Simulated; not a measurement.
# InH2+ (singlet): correlated methods under varied settings at scale of all distances = 2.369

What do other methods and options give for InH2+ (singlet) at this geometry, and how long do they take?

The runs use an electronic-structure code, Gaussian basis; the settings change from run to run.

19 further runs of the same task are left out: 12 that didn't finish, 7 set aside as unsound or not needed.

### Step 1. The system

The geometry derives from a PBE0/def2-TZVP stationary point (not a proven minimum). All distances are scaled together. No spin-orbit coupling is included. Elements past krypton take def2 core potentials.

3 atoms, charge 1, spin multiplicity 1.

Atoms are counted from 1 here; the program's logs count them from 0.

No contacts short enough for the rule that draws bonds.

### Step 2. BCCD on RHF/def2-SVP

in.yaml reads:

```yaml
crystal:
  periodic: [false, false, false]
  atoms:
    - {symbol: In, position_ang: [0.000000, 0.000000, 0.000000]}
    - {symbol: H, position_ang: [0.000000, 0.000000, -3.945333]}
    - {symbol: H, position_ang: [0.000000, 0.000000, 3.945333]}
basis:
  gaussian: {orbitals: def2-SVP}
total_charge: 1
magnetization: {spin_polarized: false}
correlation: {method: bccd, electrons: outside_noble_gas, diis_vectors: 12}
output: {forces: true}
```

Run with:

```sh
$ dft run in.yaml --threads 1 --pin off --events-out ev --progress --plain --max-ram 2393MiB
```

Output, shortened:

```text
Functional definition: HF
  name "HF"
  cite "Fock, Z. Phys. 61, 126 (1930) doi:10.1007/BF01340294"
  parent pbe
[...]
441 factors; integrals over basis functions are off by at most 3.3e-4 eV
[...]
mean field -5164.07780778 eV, -189.7763590981 hartree, gradient 1.1e-6 eV, S^2 0.000000; 3 other end points of the search recorded, 0 dependent functions left out; unrestricted orbitals would lower it
determinant -5164.07780778 eV, -189.7763590981 hartree, with singles and doubles -5169.70331614 eV, -189.9830927174 hartree
determinant -5163.54379693 eV, -189.7567345615 hartree, with singles and doubles -5169.94568571 eV, -189.9919996348 hartree
determinant -5164.07780778 eV, -189.7763590981 hartree, with singles and doubles -5171.38881892 eV, -190.0450338021 hartree
determinant -5163.54379693 eV, -189.7567345615 hartree, with singles and doubles -5171.40373297 eV, -190.0455818834 hartree
[...]
unrestricted determinant -5170.55370073 eV, -190.0143437745 hartree, S^2 1.0001
9 core orbitals not correlated: weight in the atoms' cores, before any rotation towards them, 1.000 or more for the frozen orbitals, at most 0.000 for the correlated occupied ones
reference -5164.07780778 eV, -189.7763590981 hartree; 2, 2 occupied and 25, 25 virtual orbitals, 441 factors
second order -8.34031662 eV of doubles, -0.00000000 eV of singles
cycle   1  -7.95786324 eV  change   -6.5e-1 eV  update   7.7e-2
[...]
cycle  17  -7.32203144 eV  change   -2.5e-6 eV  update   1.8e-7
WARN: these amplitudes may be one of several solutions (largest doubles amplitude 0.97, level shift 14.83 eV)
[...]
Total energy: -5171.39983921 eV, -190.0454387903 hartree
Atom 0 at     0.000000     0.000000     0.000000 Å, force    -0.000000     0.000000     0.000000 eV/Å
Atom 1 at     0.000000     0.000000    -3.945333 Å, force     0.000000    -0.000000    -0.002220 eV/Å
Atom 2 at     0.000000     0.000000     3.945333 Å, force     0.000000    -0.000000     0.002220 eV/Å
Dipole moment:    -0.000000    -0.000000    -0.000000 e Å
```

Run time: 7.5 s. Hardware: 1 thread of Intel Xeon at 2.50GHz, shared host.

From the report: correlation -7.3220 eV; largest double amplitude 0.97. The report flags that the cluster equations may have other roots.

### Step 3. CCSD/def2-mTZVP

in.yaml, as its differences from that of step 2:

```diff
@@ -7,6 +7,8 @@
 basis:
-  gaussian: {orbitals: def2-SVP}
+  gaussian: {orbitals: def2-mTZVP}
 total_charge: 1
 magnetization: {spin_polarized: false}
-correlation: {method: bccd, electrons: outside_noble_gas, diis_vectors: 12}
+hamiltonian: {xc: {name: PBE0}}
+correlation: {method: ccsd, electrons: all}
+scf: {omitted_lower_state_checks: [cluster_reference]}
 output: {forces: true}
```

Same command.

Output, shortened:

```text
Functional definition: PBE0
  name "PBE0"
  cite "Adamo & Barone, J. Chem. Phys. 110, 6158 (1999) doi:10.1063/1.478522"
  cite "Perdew, Burke & Ernzerhof, Phys. Rev. Lett. 77, 3865 (1996) doi:10.1103/PhysRevLett.77.3865"
  parent pbe
[...]
509 factors; integrals over basis functions are off by at most 1.4e-4 eV
[...]
mean field -5191.84946150 eV, -190.7969485483 hartree, gradient 4.2e-7 eV, S^2 0.000000; 0 other end points of the search recorded, 0 dependent functions left out; unrestricted orbitals would lower it
reference -5163.81158045 eV, -189.7665754242 hartree; 11, 11 occupied and 31, 31 virtual orbitals, 509 factors
second order -13.40791804 eV of doubles, -0.30727503 eV of singles
cycle   1  -5.59554776 eV  change    -1.6e0 eV  update   1.7e-1
[...]
cycle  21  -10.20111571 eV  change   -2.4e-7 eV  update   2.8e-7
WARN: these amplitudes may be one of several solutions (largest doubles amplitude 1.00, level shift 16.44 eV)
[...]
Total energy: -5174.01269615 eV, -190.1414595119 hartree
Atom 0 at     0.000000     0.000000     0.000000 Å, force    -0.000000     0.000000     0.000000 eV/Å
Atom 1 at     0.000000     0.000000    -3.945333 Å, force     0.000000    -0.000000    -0.010031 eV/Å
Atom 2 at     0.000000     0.000000     3.945333 Å, force    -0.000000     0.000000     0.010031 eV/Å
Dipole moment:    -0.000000    -0.000000     0.000000 e Å
Checks for a lower state left out: cluster_reference
```

Wall time 10 s (1 thread of Intel Xeon at 2.50GHz, shared host).

From the report: correlation -10.2011 eV; T1 0.041; largest double amplitude 1.00. The orbitals are Kohn-Sham ones, so correlation energy and T1 don't compare with those on Hartree-Fock orbitals. The report flags that the cluster equations may have other roots.

### Step 4. CCSD(T)/def2-mTZVP

in.yaml, as its differences from that of step 3:

```diff
@@ -9,6 +9,5 @@
 total_charge: 1
-magnetization: {spin_polarized: false}
+magnetization: {spin_polarized: true, initial_magnetization: 0}
 hamiltonian: {xc: {name: PBE0}}
-correlation: {method: ccsd, electrons: all}
-scf: {omitted_lower_state_checks: [cluster_reference]}
+correlation: {method: ccsd_t, electrons: valence}
 output: {forces: true}
```

Same command.

Output, shortened:

```text
Functional definition: PBE0
  name "PBE0"
  cite "Adamo & Barone, J. Chem. Phys. 110, 6158 (1999) doi:10.1063/1.478522"
  cite "Perdew, Burke & Ernzerhof, Phys. Rev. Lett. 77, 3865 (1996) doi:10.1103/PhysRevLett.77.3865"
  parent pbe
[...]
509 factors; integrals over basis functions are off by at most 1.4e-4 eV
[...]
mean field -5194.96294942 eV, -190.9113671190 hartree, gradient 2.1e-6 eV, S^2 0.999900; 3 other end points of the search recorded, 0 dependent functions left out
4 core orbitals not correlated: weight in the atoms' cores, before any rotation towards them, 1.000 or more for the frozen orbitals, at most 0.000 for the correlated occupied ones
reference -5170.44500141 eV, -190.0103491483 hartree; 7, 7 occupied and 31, 31 virtual orbitals, 509 factors
second order -2.28162319 eV of doubles, -0.15514238 eV of singles
cycle   1  -2.53609662 eV  change   -1.0e-1 eV  update   5.9e-2
[...]
cycle  20  -2.69108307 eV  change   -3.8e-7 eV  update   1.4e-6
perturbative correction -0.07792783 eV, -0.0028637948 hartree
[...]
Total energy: -5173.21401231 eV, -190.1121084219 hartree
Atom 0 at     0.000000     0.000000     0.000000 Å, force    -0.000000     0.000000     0.000000 eV/Å
Atom 1 at     0.000000     0.000000    -3.945333 Å, force    -0.000000    -0.000000     0.008587 eV/Å
Atom 2 at     0.000000     0.000000     3.945333 Å, force    -0.000000     0.000000    -0.008587 eV/Å
Dipole moment:    -0.000000     0.000000     0.000000 e Å
```

It took 23 s on 1 thread of Intel Xeon at 2.50GHz, shared host.

From the report: ⟨S²⟩ of the determinant 1.000 (pure singlet: 0.00); correlation -2.7690 eV; T1 0.015; largest double amplitude 0.05. The determinant is far from a pure spin state, so its energy mixes those of several spin states (harmless only where they are near-degenerate, as at dissociation). The orbitals are Kohn-Sham ones, so correlation energy and T1 don't compare with those on Hartree-Fock orbitals.

### Step 5. BCCD(T) on RHF/def2-TZVPP

in.yaml reads:

```yaml
crystal:
  periodic: [false, false, false]
  atoms:
    - {symbol: In, position_ang: [0.000000, 0.000000, 0.000000]}
    - {symbol: H, position_ang: [0.000000, 0.000000, -3.945333]}
    - {symbol: H, position_ang: [0.000000, 0.000000, 3.945333]}
basis:
  gaussian: {orbitals: def2-TZVPP}
total_charge: 1
magnetization: {spin_polarized: false}
correlation: {method: bccd_t, electrons: outside_noble_gas}
accuracy: high
```

Launched as before.

Output, shortened:

```text
Functional definition: HF
  name "HF"
  cite "Fock, Z. Phys. 61, 126 (1930) doi:10.1007/BF01340294"
  parent pbe
[...]
1184 factors; integrals over basis functions are off by at most 1.1e-8 eV
[...]
mean field -5164.22184740 eV, -189.7816524568 hartree, gradient 7.5e-8 eV, S^2 0.000000; 4 other end points of the search recorded, 0 dependent functions left out; unrestricted orbitals would lower it
[...]
determinant -5164.22184740 eV, -189.7816524568 hartree, with singles and doubles -5169.89200336 eV, -189.9900268448 hartree
determinant -5163.76894191 eV, -189.7650084869 hartree, with singles and doubles -5170.09809636 eV, -189.9976006231 hartree
determinant -5164.22184740 eV, -189.7816524568 hartree, with singles and doubles -5171.55489019 eV, -190.0511368086 hartree
determinant -5163.76894191 eV, -189.7650084869 hartree, with singles and doubles -5171.57099020 eV, -190.0517284731 hartree
[...]
unrestricted determinant -5170.67440134 eV, -190.0187794403 hartree, S^2 1.0001
9 core orbitals not correlated: weight in the atoms' cores, before any rotation towards them, 1.000 or more for the frozen orbitals, at most 0.000 for the correlated occupied ones
reference -5164.22184740 eV, -189.7816524568 hartree; 2, 2 occupied and 67, 67 virtual orbitals, 1184 factors
second order -8.47988120 eV of doubles, -0.00000000 eV of singles
cycle   1  -7.96210782 eV  change   -6.3e-1 eV  update   7.9e-2
[...]
cycle  27  -7.34541526 eV  change   1.1e-10 eV  update  4.5e-11
perturbative correction -0.02091545 eV, -0.0007686286 hartree
WARN: these amplitudes may be one of several solutions (largest doubles amplitude 0.97, level shift 14.56 eV)
Total energy: -5171.58817811 eV, -190.0523601171 hartree
```

It took 30 s on 1 thread of Intel Xeon at 2.50GHz, shared host; peak memory 0.32 GiB.

From the report: correlation -7.3663 eV; largest double amplitude 0.97. The report flags that the cluster equations may have other roots.

### Step 6. CCSDT(Q)/B on RHF/def2-SVPD

in.yaml, as its differences from that of step 5:

```diff
@@ -7,6 +7,7 @@
 basis:
-  gaussian: {orbitals: def2-TZVPP}
+  gaussian: {orbitals: def2-SVPD}
 total_charge: 1
 magnetization: {spin_polarized: false}
-correlation: {method: bccd_t, electrons: outside_noble_gas}
+correlation: {method: ccsdt_q_b, electrons: outside_noble_gas}
 accuracy: high
+output: {forces: true}
```

Launched as before.

Output, shortened:

```text
Functional definition: HF
  name "HF"
  cite "Fock, Z. Phys. 61, 126 (1930) doi:10.1007/BF01340294"
  parent pbe
[...]
1057 factors; integrals over basis functions are off by at most 4.5e-9 eV
[...]
mean field -5164.09610144 eV, -189.7770313780 hartree, gradient 9.5e-9 eV, S^2 0.000000; 3 other end points of the search recorded, 0 dependent functions left out; unrestricted orbitals would lower it
determinant -5164.09610144 eV, -189.7770313780 hartree, with singles and doubles -5169.78113484 eV, -189.9859525019 hartree
determinant -5163.70276587 eV, -189.7625765623 hartree, with singles and doubles -5169.94245736 eV, -189.9918809950 hartree
determinant -5164.09610144 eV, -189.7770313780 hartree, with singles and doubles -5171.42608909 eV, -190.0464034556 hartree
determinant -5163.70276587 eV, -189.7625765623 hartree, with singles and doubles -5171.44210605 eV, -190.0469920678 hartree
[...]
unrestricted determinant -5170.58529309 eV, -190.0155047725 hartree, S^2 1.0001
9 core orbitals not correlated: weight in the atoms' cores, before any rotation towards them, 1.000 or more for the frozen orbitals, at most 0.000 for the correlated occupied ones
reference -5164.09610144 eV, -189.7770313780 hartree; 2, 2 occupied and 37, 37 virtual orbitals, 1057 factors
second order -8.47685512 eV of doubles, -0.00000000 eV of singles
cycle   1  -2.84671499 eV  change    -1.2e0 eV  update   1.7e-1
[...]
cycle  33  -7.35607982 eV  change   2.9e-10 eV  update  1.3e-10
perturbative correction 0.00100668 eV, 0.0000369948 hartree
WARN: these amplitudes may be one of several solutions (largest doubles amplitude 1.05, level shift 14.60 eV)
[...]
Total energy: -5171.45117458 eV, -190.0473253305 hartree
Atom 0 at     0.000000     0.000000     0.000000 Å, force     0.000000    -0.000000    -0.000000 eV/Å
Atom 1 at     0.000000     0.000000    -3.945333 Å, force    -0.000000    -0.000000     0.016939 eV/Å
Atom 2 at     0.000000     0.000000     3.945333 Å, force    -0.000000     0.000000    -0.016939 eV/Å
Dipole moment:     0.000000    -0.000000     0.000000 e Å
```

Wall time 52 s (1 thread of Intel Xeon at 2.50GHz, shared host); peak memory 0.53 GiB.

From the report: correlation -7.3551 eV; T1 0.145; largest double amplitude 1.05. The report flags that the cluster equations may have other roots.

[end of part 1 of 2]
